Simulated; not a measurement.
# Molecular dynamics of Cu3Rh4O8, charge -1

The input (input.yaml):

```yaml
accuracy: low
crystal:
  lattice:
    - [-3.10575, -1.793106, 5.778883]
    - [3.10575, -1.793106, 5.778883]
    - [0.0, 3.586211, 5.778883]
  atoms:
    - { symbol: Rh, position: [0.48853294, 0.5023642, 0.50008074] }
    - { symbol: O, position: [0.11940293, 0.11111348, 0.10069609] }
    - { symbol: O, position: [0.9019208, 0.88393696, 0.88052999] }
    - { symbol: Cu, position: [0.45867051, 0.51203735, 0.01597781] }
    - { symbol: Rh, position: [0.00540584, 0.00028776, 0.49386892] }
    - { symbol: O, position: [0.6020107, 0.61798878, 0.11558205] }
    - { symbol: O, position: [0.37523544, 0.40761708, 0.88603184] }
    - { symbol: Cu, position: [0.49728137, 0.01018278, 0.48049876] }
    - { symbol: Rh, position: [-0.00487499, 0.49432941, 0.00984288] }
    - { symbol: O, position: [0.60842624, 0.10391516, 0.58029987] }
    - { symbol: O, position: [0.39041287, 0.89374611, 0.37663904] }
    - { symbol: Cu, position: [0.03479763, 0.4672669, 0.51759412] }
    - { symbol: Rh, position: [0.51896012, 0.00779579, -0.01128655] }
    - { symbol: O, position: [0.10951733, 0.59814781, 0.63808035] }
    - { symbol: O, position: [0.87820578, 0.39456419, 0.4144552] }
total_charge: -1
basis:
  ecutwfc: 420.0
kpoints:
  mp_grid: { grid: [2, 2, 2] }
hamiltonian:
  xc: pbe
  dispersion: d3bj
scf:
  occupations: { method: fermi_dirac, width: 0.05 }
  lower_state_search: "off"
md:
  timestep: 1
  n_steps: 190
  ensemble: nvt_langevin
  temperature: 800.0
  initial_velocities: maxwell_boltzmann
  seed: 145820
  friction: 0.01
```

Launched with:

```bash
$ dft run input.yaml --threads 2 --pin off --max-ram 5120MiB --backend cpu --events-out ev --progress --plain --runs-dir out
```

It goes on from the last frame of an earlier run, with new velocities.

Output, in part (step lines):

```
md step     0: t =     0.00 fs  T =   746.7 K  F+E_penalty+E_count = -50007.62501880 eV  E_kin = 1.447712 eV  (19 SCF iters)
md step     1: t =     1.00 fs  T =   685.8 K  F+E_penalty+E_count = -50007.60623388 eV  E_kin = 1.329765 eV  (12 SCF iters)
md step     2: t =     2.00 fs  T =   678.3 K  F+E_penalty+E_count = -50007.59075091 eV  E_kin = 1.315100 eV  (12 SCF iters)
md step     3: t =     3.00 fs  T =   669.5 K  F+E_penalty+E_count = -50007.57780853 eV  E_kin = 1.298064 eV  (12 SCF iters)
md step     4: t =     4.00 fs  T =   684.8 K  F+E_penalty+E_count = -50007.56698588 eV  E_kin = 1.327785 eV  (12 SCF iters)
md step     5: t =     5.00 fs  T =   739.2 K  F+E_penalty+E_count = -50007.55658392 eV  E_kin = 1.433143 eV  (8 SCF iters)
md step     6: t =     6.00 fs  T =   738.8 K  F+E_penalty+E_count = -50007.54166531 eV  E_kin = 1.432423 eV  (8 SCF iters)
md step     7: t =     7.00 fs  T =   722.6 K  F+E_penalty+E_count = -50007.52496217 eV  E_kin = 1.401022 eV  (8 SCF iters)
[... lines left out ...]
md step   190: t =   190.00 fs  T =   782.4 K  F+E_penalty+E_count = -50008.04813746 eV  E_kin = 1.516941 eV  (12 SCF iters)
```

The steps, from the saved trajectory:

```csv
time (fs),T (K),potential energy less start (eV)
0.0,747,0.000
6.0,739,0.083
12.0,660,0.116
18.0,556,0.180
24.0,641,0.129
30.0,762,-0.072
36.0,842,-0.160
42.0,744,-0.026
48.0,714,0.044
54.0,772,-0.082
60.0,650,0.005
66.0,522,0.261
72.0,296,0.342
78.0,401,0.068
84.0,581,-0.204
90.0,581,-0.341
96.0,697,-0.387
102.0,755,-0.419
108.0,673,-0.371
114.0,669,-0.260
120.0,572,-0.160
126.0,545,-0.025
132.0,418,0.195
138.0,321,0.230
144.0,539,-0.057
150.0,863,-0.405
156.0,975,-0.430
162.0,657,-0.139
168.0,473,-0.026
174.0,616,-0.065
180.0,598,-0.224
186.0,713,-0.413
```

The run went to its last step. The mean temperature of the second half is 22 % below the set value. A run of 0.19 ps of so small a system gives no equilibrium averages. Limits of this set-up: coarse k mesh, low accuracy level, charged cell in a uniform background, uncorrected.

Mean squared displacements from the first frame to the last, about the centre of mass: Rh 0.01 Å², O 0.04 Å², Cu 0.05 Å².

Last frame:

```xyz
15
Lattice="-3.1058 -1.7931 5.7789 3.1058 -1.7931 5.7789 0.0000 3.5862 5.7789" Properties=species:S:1:pos:R:3
Rh -0.116 -0.053 8.596
O -0.129 0.043 1.971
O -0.200 -0.033 15.346
Cu -0.078 -1.641 5.762
Rh -0.110 1.760 2.888
O -0.107 -1.804 7.583
O -0.039 1.805 9.767
Cu -1.741 0.988 5.785
Rh 1.396 -0.956 2.858
O -1.647 0.930 7.606
O 1.524 -0.849 9.760
Cu 1.455 0.895 5.702
Rh -1.634 -0.901 2.944
O 1.403 0.787 7.569
O -1.647 -0.935 9.516
```

Time of the run: 20 min on 2 CPU threads of a shared host.
